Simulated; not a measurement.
# TiAl2: debugging inputs

Aim, for TiAl2: alter the input in ways that users do by mistake, and trace each outcome to its cause.

Program: an electronic-structure code. Level of theory: DFT PBE, scalar-relativistic, plane waves, PAW. These are calculated values, not measurements.

2 further runs of the same task are left out: 1 for a broken database entry, 1 set aside as unsound or not needed.

## Step 1: The starting structure

The structure is orthorhombic, space group Cmmm (No. 65). The conventional cell has a = 3.959 Å, b = 12.094 Å, c = 4.032 Å, α = 90.00°, β = 90.00°, γ = 90.00°. Ti (site symmetry m2m) is surrounded by 10 Al at 2.68 to 2.92 Å. Around Al (site symmetry mmm) lie 4 Ti at 2.68 Å and 8 Al at 2.83 to 2.93 Å. Al (site symmetry m2m) is surrounded by 6 Al at 2.67 to 2.93 Å and 6 Ti at 2.84 to 2.92 Å. Around Al (site symmetry mmm) lie 4 Ti at 2.70 Å and 8 Al at 2.83 to 2.91 Å.

Structure file:

```xyz
6
Lattice="1.9795 -6.0472 0.0000 1.9795 6.0472 0.0000 0.0000 0.0000 4.0315" Properties=species:S:1:pos:R:3 pbc="T T T"
Ti    1.9795   -1.8021    0.0000
Ti    1.9795    1.8021    0.0000
Al    0.0000    0.0000    0.0000
Al    1.9795   -3.9186    2.0158
Al    1.9795    3.9186    2.0158
Al    1.9795    0.0000    2.0158
```

Source of the structure: the Crystallography Open Database. It is taken as it stands there.

## Step 2: The base input

The input, input.yaml:

```yaml
crystal:
  lattice:
    - [1.97955, -6.0472, 0.0]
    - [1.97955, 6.0472, 0.0]
    - [0.0, 0.0, 4.0315]
  atoms:
    - { symbol: Ti, position: [0.649, 0.351, 0.0] }
    - { symbol: Ti, position: [0.351, 0.649, 0.0] }
    - { symbol: Al, position: [0.0, 0.0, 0.0] }
    - { symbol: Al, position: [0.824, 0.176, 0.5] }
    - { symbol: Al, position: [0.176, 0.824, 0.5] }
    - { symbol: Al, position: [0.5, 0.5, 0.5] }
basis:
  ecutwfc: 420
kpoints:
  mp_grid: { grid: [10, 10, 10] }
hamiltonian:
  xc: pbe
scf:
  occupations: { method: gaussian, width: 0.1 }
output:
  forces: true
  stress: true
  eigenvalues: true
  populations: true
```

It was run beforehand and gave: -1191.9700 eV/atom at zero smearing, pressure -0.07 GPa, largest force 0.887 eV/Å, no gap on the mesh, in 6 SCF cycles and 49 s.

The trials below also drop the population analysis, and some take a cap on SCF cycles, a coarser mesh or a wider smearing so that they end quickly.

## Step 3: Trial 1: the input is changed

input.yaml: that of step 2 with these lines changed.

```diff
@@ -13,3 +13,3 @@
 basis:
-  ecutwfc: 420
+  ecutwfc: 25
 kpoints:
@@ -20,2 +20,3 @@
   occupations: { method: gaussian, width: 0.1 }
+  max_iter: 58
 output:
@@ -24,2 +25 @@
   eigenvalues: true
-  populations: true
```

Run with:

```
$ dft run input.yaml --threads 1 --pin off --max-ram 2560MiB --backend cpu --events-out ev --progress --plain --runs-dir out
```

The log of the run (excerpt; [...] marks lines left out):

```text
Warning: basis.ecutwfc = 25 eV is below the records' recommended 420 eV, and the density's cutoff is lower with it unless basis.ecutrho_ratio is high enough to keep the records' density cutoff: compare with a run at a higher cutoff
Warning: RAYON_NUM_THREADS=1 ignored (pool sized by the plan → 1); use --threads N
[...]
Pseudopotentials: kind: paw
Pseudopotential: Ti, paw, valence charge 12, recommended cutoff 420 eV (normal), Ti.paw
Pseudopotential: Al, paw, valence charge 3, recommended cutoff 420 eV (normal), Al.paw
Functional definition: PBE
[...]
Crystal: 6 atoms, lattice volume = 96.520 Å³
Basis set: ecut = 25 eV, 27 PW (Γ), exchange–correlation on 24×24×16 points (8 copies of the dense FFT grid, shifted against one another)
Bands: 23, of which v1, the nominal top of the filled ones, is band 18 counted from 1 (17 counted from 0)
Symmetry: 8 space group operations
Space group: Cmmm (ITA 65), of the structure as read, at distance tolerance 4.6e-5 Å
k-points: 186 of 1000
[...]
SCF iter   1: F=—  HF=-6655.348307 eV  |F-HF|=—  |Δ(HF+E_count)|=         —  Δρ=7.61e-1  dr2=7.35e2  ethr=1.77e-3  ⟨swp⟩=1.0  Hψ=5114  notcnv=0
[...]
SCF iter  10: F=-6021.192308 eV  HF=-6021.192308 eV  |F-HF|=1.23e-8  |Δ(HF+E_count)|=   2.90e-7  Δρ=3.56e-6  dr2=1.98e-8  ethr=2.78e-10  ⟨swp⟩=3.8  Hψ=11106  notcnv=0
[...]
SCF converged after 10 iterations
Free energy (F): -6021.192308 eV
[...]
E sigma→0 (E₀):  -6021.186928 eV
Entropy (-TS):   -0.010760 eV (-1.793 meV/atom)
Fermi energy:    20.948171 eV
[...]
--- Forces (eV/Å), atoms counted from 1 ---
  atom   1  Ti    -0.00000000    -4.03894897     0.00000000
  atom   2  Ti     0.00000000     4.03894897     0.00000000
  atom   3  Al    -0.00000000     0.00000000     0.00000000
  atom   4  Al    -0.00000000    -4.53296065     0.00000000
  atom   5  Al     0.00000000     4.53296065     0.00000000
  atom   6  Al    -0.00000000     0.00000000     0.00000000
[...]
--- Stress (GPa, compression-positive) ---
     -761.464233       0.000000      -0.000000
        0.000000    -717.746351       0.000000
       -0.000000       0.000000    -780.934855
  P = ⅓ Tr σ = -753.3818 GPa (-7533.818 kbar)
--- Band table (eV; the first three rows and the last of 186) ---
  k-point 0: bands = ["-93.0421", "-78.7179", "-11.4203", "-9.4578", "-5.7181", "-5.2554", "-1.8350", "-0.7703", "11.5705", "12.6778", "13.3670", "15.6209", "15.7049", "15.9549", "16.8400", "17.5644", "20.0606", "20.3618", "21.3284", "22.0995", "22.4215", "22.9175", "23.9401"]
[...]
```

Run time: 4.1 s. Hardware: 1 thread of Intel Xeon at 2.50GHz (Skylake/Cascade Lake), shared host; peak memory 0.31 GiB.

What went wrong: The run ends without an error, yet its numbers are not those of the crystal and state that were meant. The fault is a cutoff meant in rydberg typed as eV. A bare number is read in eV; 1 Ry is 13.606 eV. It gives an energy at zero smearing 188 eV per atom above the sound run's, a pressure of -753.4 GPa against -0.1 and a largest force of 4.53 eV/Å against 0.89. Remedy: a cutoff in eV, here the recommended one.

## Step 4: Trial 2

input.yaml: that of step 2 with these lines changed.

```diff
@@ -15,3 +15,3 @@
 kpoints:
-  mp_grid: { grid: [10, 10, 10] }
+  mp_grid: { grid: [1, 1, 1] }
 hamiltonian:
@@ -24,2 +24 @@
   eigenvalues: true
-  populations: true
```

Run with:

```
$ dft run input.yaml --threads 1 --pin off --max-ram 2560MiB --backend cpu --events-out ev --progress --plain --runs-dir out
```

The log of the run (excerpt; [...] marks lines left out):

```text
Warning: RAYON_NUM_THREADS=1 ignored (pool sized by the plan → 1); use --threads N
[...]
Pseudopotentials: kind: paw
Pseudopotential: Ti, paw, valence charge 12, recommended cutoff 420 eV (normal), Ti.paw
Pseudopotential: Al, paw, valence charge 3, recommended cutoff 420 eV (normal), Al.paw
Functional definition: PBE
[...]
Crystal: 6 atoms, lattice volume = 96.520 Å³
Basis set: ecut = 420 eV, 1899 PW (Γ), exchange–correlation on 90×90×54 points (8 copies of the dense FFT grid, shifted against one another)
Bands: 24, of which v1, the nominal top of the filled ones, is band 18 counted from 1 (17 counted from 0)
Symmetry: 8 space group operations
Space group: Cmmm (ITA 65), of the structure as read, at distance tolerance 4.6e-5 Å
k-points: 1
[...]
SCF iter   1: F=—  HF=-7146.422909 eV  |F-HF|=—  |Δ(HF+E_count)|=         —  Δρ=4.11e-2  dr2=1.27e0  ethr=1.77e-3  ⟨swp⟩=6.0  Hψ=116  notcnv=0
[...]
SCF iter   7: F=-7146.301644 eV  HF=-7146.301644 eV  |F-HF|=1.96e-8  |Δ(HF+E_count)|=   1.24e-7  Δρ=8.10e-6  dr2=5.24e-8  ethr=2.78e-10  ⟨swp⟩=6.0  Hψ=94  notcnv=0
[...]
SCF converged after 7 iterations
Free energy (F): -7146.301644 eV
[...]
E sigma→0 (E₀):  -7146.301644 eV
Fermi energy:    10.242810 eV
[...]
--- Forces (eV/Å), atoms counted from 1 ---
  atom   1  Ti     0.00000000     2.16024196     0.00000000
  atom   2  Ti     0.00000000    -2.16024196     0.00000000
  atom   3  Al     0.00000000     0.00000000     0.00000000
  atom   4  Al     0.00000000     1.65390293     0.00000000
  atom   5  Al    -0.00000000    -1.65390293     0.00000000
  atom   6  Al    -0.00000000     0.00000000     0.00000000
[...]
--- Stress (GPa, compression-positive) ---
       20.008499      -0.000000      -0.000000
       -0.000000     -24.260653      -0.000000
       -0.000000      -0.000000       7.120835
  P = ⅓ Tr σ = 0.9562 GPa (9.562 kbar)
--- Band table (eV) ---
[... band rows left out ...]
```

It took 2 s on 1 thread of Intel Xeon at 2.50GHz (Skylake/Cascade Lake), shared host; peak memory 0.33 GiB.

What went wrong: The run ends without an error, yet its numbers are not those of the crystal and state that were meant. The fault is one k-point for a metal. One point can't sample a Fermi surface. It gives an energy at zero smearing 920 meV per atom above the sound run's, a pressure of 1.0 GPa against -0.1, a largest force of 2.16 eV/Å against 0.89 and a gap of 1.04 eV where the sound run has none. Remedy: a converged mesh.

## Step 5: Trial 3: an altered input

input.yaml: that of step 2 with these lines changed.

```diff
@@ -2,5 +2,5 @@
   lattice:
-    - [1.97955, -6.0472, 0.0]
-    - [1.97955, 6.0472, 0.0]
-    - [0.0, 0.0, 4.0315]
+    - [3.7408088409, -11.4275563753, 0.0]
+    - [3.7408088409, 11.4275563753, 0.0]
+    - [0.0, 0.0, 7.6184339077]
   atoms:
@@ -15,3 +15,3 @@
 kpoints:
-  mp_grid: { grid: [10, 10, 10] }
+  mp_grid: { grid: [4, 4, 4] }
 hamiltonian:
@@ -20,2 +20,3 @@
   occupations: { method: gaussian, width: 0.1 }
+  max_iter: 80
 output:
@@ -24,2 +25 @@
   eigenvalues: true
-  populations: true
```

Run with:

```
$ dft run input.yaml --threads 1 --pin off --max-ram 2560MiB --backend cpu --events-out ev --progress --plain --runs-dir out
```

The log of the run (excerpt; [...] marks lines left out):

```text
Warning: RAYON_NUM_THREADS=1 ignored (pool sized by the plan → 1); use --threads N
band count auto-derived: 27, from the close of a first SCF at 24 (N_el = 36.0; filled up to band 18; 24 by the electrons, moments and atoms)
[...]
Pseudopotentials: kind: paw
Pseudopotential: Ti, paw, valence charge 12, recommended cutoff 420 eV (normal), Ti.paw
Pseudopotential: Al, paw, valence charge 3, recommended cutoff 420 eV (normal), Al.paw
Functional definition: PBE
[...]
Crystal: 6 atoms, lattice volume = 651.350 Å³
Basis set: ecut = 420 eV, 12731 PW (Γ), exchange–correlation on 162×162×108 points (8 copies of the dense FFT grid, shifted against one another)
Bands: 24, of which v1, the nominal top of the filled ones, is band 18 counted from 1 (17 counted from 0)
Symmetry: 8 space group operations
Space group: Cmmm (ITA 65), of the structure as read, at distance tolerance 8.7e-5 Å
k-points: 21 of 64
[...]
SCF iter   6: F=-7126.162324 eV  HF=-7126.162324 eV  |F-HF|=3.69e-8  |Δ(HF+E_count)|=   5.16e-8  Δρ=1.86e-6  dr2=5.06e-8  ethr=2.78e-10  ⟨swp⟩=5.0  Hψ=2350  notcnv=0
[...]
SCF converged after 26 iterations (20 of them on 24 bands)
Free energy (F): -7126.162324 eV
[...]
E sigma→0 (E₀):  -7126.016700 eV
Entropy (-TS):   -0.291248 eV (-48.541 meV/atom)
Fermi energy:    -0.964496 eV
[...]
--- Forces (eV/Å), atoms counted from 1 ---
  atom   1  Ti     0.00000000     0.16511809     0.00000000
  atom   2  Ti     0.00000000    -0.16511809     0.00000000
[...]
--- Stress (GPa, compression-positive) ---
       -1.760925       0.000000       0.000000
        0.000000      -1.743869       0.000000
        0.000000       0.000000      -1.758371
  P = ⅓ Tr σ = -1.7544 GPa (-17.544 kbar)
--- Band table (eV; the first three rows and the last of 21) ---
[...]
```

It took 2.4 min on 1 thread of Intel Xeon at 2.50GHz (Skylake/Cascade Lake), shared host; peak memory 0.96 GiB.

What went wrong: The run finishes without an error. The fault is lattice vectors in bohr read as angstrom. Every length is 1.89 times too long, so the atoms are nearly free. It gives an energy at zero smearing 4.30 eV per atom above the sound run's, a pressure of -1.8 GPa against -0.1 and a largest force of 0.17 eV/Å against 0.89. Remedy: the vectors in angstrom.

## Step 6: Trial 4: the input is changed

input.yaml: that of step 2 with these lines changed.

```diff
@@ -20,2 +20,4 @@
   occupations: { method: gaussian, width: 0.1 }
+  max_iter: 12
+  convergence: { dr2_threshold: "1e-19 eV" }
 output:
@@ -24,2 +26 @@
   eigenvalues: true
-  populations: true
```

Run with:

```
$ dft run input.yaml --threads 1 --pin off --max-ram 2560MiB --backend cpu --events-out ev --progress --plain --runs-dir out
```

The log of the run:

```text
Warning: RAYON_NUM_THREADS=1 ignored (pool sized by the plan → 1); use --threads N
Engine: dft, x86_64-unknown-linux-gnu
Pseudopotentials: kind: paw
Pseudopotential: Ti, paw, valence charge 12, recommended cutoff 420 eV (normal), Ti.paw
Pseudopotential: Al, paw, valence charge 3, recommended cutoff 420 eV (normal), Al.paw
Functional definition: PBE
  parameter kappa = 0.804
  parameter beta = 0.06672455060314922
  exchange = pbe_x(kappa = kappa, mu = beta*pi^2/3)
  correlation = pbe_c(beta = beta)
Crystal: 6 atoms, lattice volume = 96.520 Å³
Basis set: ecut = 420 eV, 1899 PW (Γ), exchange–correlation on 90×90×54 points (8 copies of the dense FFT grid, shifted against one another)
Bands: 24, of which v1, the nominal top of the filled ones, is band 18 counted from 1 (17 counted from 0)
Symmetry: 8 space group operations
Space group: Cmmm (ITA 65), of the structure as read, at distance tolerance 4.6e-5 Å
k-points: 186 of 1000
Non-local potential: Ti, projectors of the file, l = 0: 3, l = 1: 2, l = 2: 3, l = 3: 1
Non-local potential: Al, projectors of the file, l = 0: 2, l = 1: 2, l = 2: 1
PAW form: soft (Blöchl's): semilocal exchange-correlation on the pseudo side does not see the compensation charge
PAW one-centre angular grid: Ti, 590 points (default); XC on 64 Gauss nodes
PAW one-centre angular grid: Al, 110 points (default); XC on 64 Gauss nodes
Initial density: superposition of atomic densities (neutral atoms: chi_scale 0, normalization atom), corrected by the library's trained network
Initial wavefunctions: pseudopotential atomic-orbital guess
Functional: x = pbe(κ = 0.804, μ = 0.2195149727645171), c = pbe(β = 0.06672455060314922)
SCF iter   1: F=—  HF=-7151.826324 eV  |F-HF|=—  |Δ(HF+E_count)|=         —  Δρ=2.71e-3  dr2=4.41e-3  ethr=1.77e-3  ⟨swp⟩=6.1  Hψ=22528  notcnv=0
preconditioner: auto → Kerker (q_TF=auto, 2.315 Å⁻¹)  [metal: Δε(μ)=0.008 eV  Ē_g=4.702 eV  σ=0.100 eV  W_gap=0.05  n_scr=26 (ndim 8)  ℏωp=16.9 eV  f_vac=0.000  D(μ)=2.39/eV (n_scr^D=14)]
SCF iter   2: F=—  HF=-7151.825809 eV  |F-HF|=—  |Δ(HF+E_count)|=   5.15e-4  Δρ=1.47e-3  dr2=1.42e-3  ethr=1.22e-5  ⟨swp⟩=1.1  Hψ=5966  notcnv=0
SCF iter   3: F=—  HF=-7151.825826 eV  |F-HF|=—  |Δ(HF+E_count)|=   1.69e-5  Δρ=2.35e-4  dr2=9.34e-5  ethr=3.96e-6  ⟨swp⟩=2.7  Hψ=7015  notcnv=0
SCF iter   4: F=—  HF=-7151.826015 eV  |F-HF|=—  |Δ(HF+E_count)|=   1.89e-4  Δρ=7.85e-5  dr2=7.98e-6  ethr=2.60e-7  ⟨swp⟩=2.1  Hψ=5606  notcnv=0
SCF iter   5: F=—  HF=-7151.826013 eV  |F-HF|=—  |Δ(HF+E_count)|=   2.11e-6  Δρ=2.10e-5  dr2=4.09e-7  ethr=2.22e-8  ⟨swp⟩=2.5  Hψ=6866  notcnv=0
SCF iter   6: F=—  HF=-7151.826012 eV  |F-HF|=—  |Δ(HF+E_count)|=   8.97e-7  Δρ=4.60e-6  dr2=2.06e-8  ethr=1.14e-9  ⟨swp⟩=2.4  Hψ=5987  notcnv=0
SCF iter   7: F=—  HF=-7151.826012 eV  |F-HF|=—  |Δ(HF+E_count)|=   1.09e-9  Δρ=1.23e-6  dr2=1.58e-9  ethr=5.72e-11  ⟨swp⟩=2.5  Hψ=7323  notcnv=0
SCF iter   8: F=—  HF=-7151.826012 eV  |F-HF|=—  |Δ(HF+E_count)|=  1.55e-10  Δρ=2.32e-7  dr2=3.38e-11  ethr=4.39e-12  ⟨swp⟩=2.7  Hψ=7279  notcnv=0
SCF iter   9: F=—  HF=-7151.826012 eV  |F-HF|=—  |Δ(HF+E_count)|=  9.09e-13  Δρ=5.59e-8  dr2=2.46e-12  ethr=9.38e-14 (applied; sched 1.00e-12)  ⟨swp⟩=2.4  Hψ=7655  notcnv=0  defer=33
SCF iter  10: F=—  HF=-7151.826012 eV  |F-HF|=—  |Δ(HF+E_count)|=    0.00e0  Δρ=9.32e-9  dr2=7.31e-14  ethr=1.00e-12  ⟨swp⟩=4.4  Hψ=15882  notcnv=0
SCF iter  11: F=—  HF=-7151.826012 eV  |F-HF|=—  |Δ(HF+E_count)|=  2.73e-12  Δρ=2.92e-9  dr2=8.90e-15  ethr=1.00e-12  ⟨swp⟩=1.0  Hψ=12828  notcnv=0
SCF iter  12: F=—  HF=-7151.826012 eV  |F-HF|=—  |Δ(HF+E_count)|=  9.09e-13  Δρ=1.08e-9  dr2=1.23e-15  ethr=1.00e-12  ⟨swp⟩=1.0  Hψ=13084  notcnv=0
Error: did not converge after 12 iterations: dr2 = 1.23e-15 (threshold 1.00e-19), under the density mixer `msr1`, which `scf.mixing.algorithm: auto` chose by the deck's other keys (type `scf.mixing.algorithm: msr1` to keep it); raise `scf.max_iter`, which need not help a stalled SCF, or adjust the mixing (`scf.mixing`) or, under a smearing, its width (`scf.occupations.width`, in either direction: another width is another result); this SCF holds its density and magnetisation to the symmetry operations that it keeps, and cannot end on a state that breaks one of them: if the state sought breaks one, re-run with `crystal.symmetry.detect: false`, without `crystal.symmetry.time_reversal: true`, on a non-collinear deck whose state breaks time reversal, with `crystal.symmetry.time_reversal: false` beside it (there exact exchange or a DFT+U term alone can polarise the run; a magnetic state wants starting moments), where the deck allows it (that run may end on another state, and need not converge either); this run sums exchange and correlation on more points than the dense box has (`basis.xc_grid`), where a deck that converges on the dense box may not converge: try another level (where the key is left out runs that use forces, runs that use the stress, dielectric runs by a finite field, finite-displacement phonons, runs of phonons.displacement_patterns under a GGA or a meta-GGA, phonons by method: dfpt, dielectric runs by the response, runs on support functions, runs on PAW files under a meta-GGA or a hybrid on one, runs at kind: all_electron or under a hybrid on a GGA, runs under a text's formulas of a gradient, and runs on PAW files that evaluate rPW86 or Becke's exchange or LYP's correlation can take a finer level, which can go by the root key accuracy; a number is taken as typed), or, where it is served, `1`, the dense box, on which forces and the stress change with where the atoms sit on the grid; a lower level also moves a field's Born charges, by the response (dielectric, § Limitations, in the input reference) or by a finite field; under a meta-GGA, try another mixer (`scf.mixing.algorithm: anderson` or `broyden`); mind that the stability of the state on which such a run converges can go unchecked at the default of `scf.lower_state_search`; see `basis.xc_grid`, Limitations — the other mixer that `auto` picks from is left to try (`scf.mixing.algorithm: broyden`); it can need more iterations, either can converge an SCF that the other leaves open, and the two can end on different states; the input reference at `scf.mixing.algorithm` says more, and from which start to try it
```

Wall time 67 s (1 thread of Intel Xeon at 2.50GHz (Skylake/Cascade Lake), shared host); peak memory 0.59 GiB.

What went wrong: The run did not converge. The fault is an SCF threshold too tight for the iterations allowed. The residual can't fall so far within the iterations allowed. The cure is the default threshold.

## Step 7: Outcome

```
quantity                                                                 value
 trial 1        a cutoff meant in rydberg typed as eV: converged, wrong result
 trial 2                      one k-point for a metal: converged, wrong result
 trial 3     lattice vectors in bohr read as angstrom: converged, wrong result
 trial 4  an SCF threshold too tight for the iterations allowed: not converged
```

What this shows: Of the 4 altered inputs in this session: 1 not converged or ended by an error and 3 finished with a wrong result. Those that finish are the dangerous kind: their numbers look like results, and only the log's warnings or a comparison with a sound run give them away. The settings are coarse, so take the values as rough.
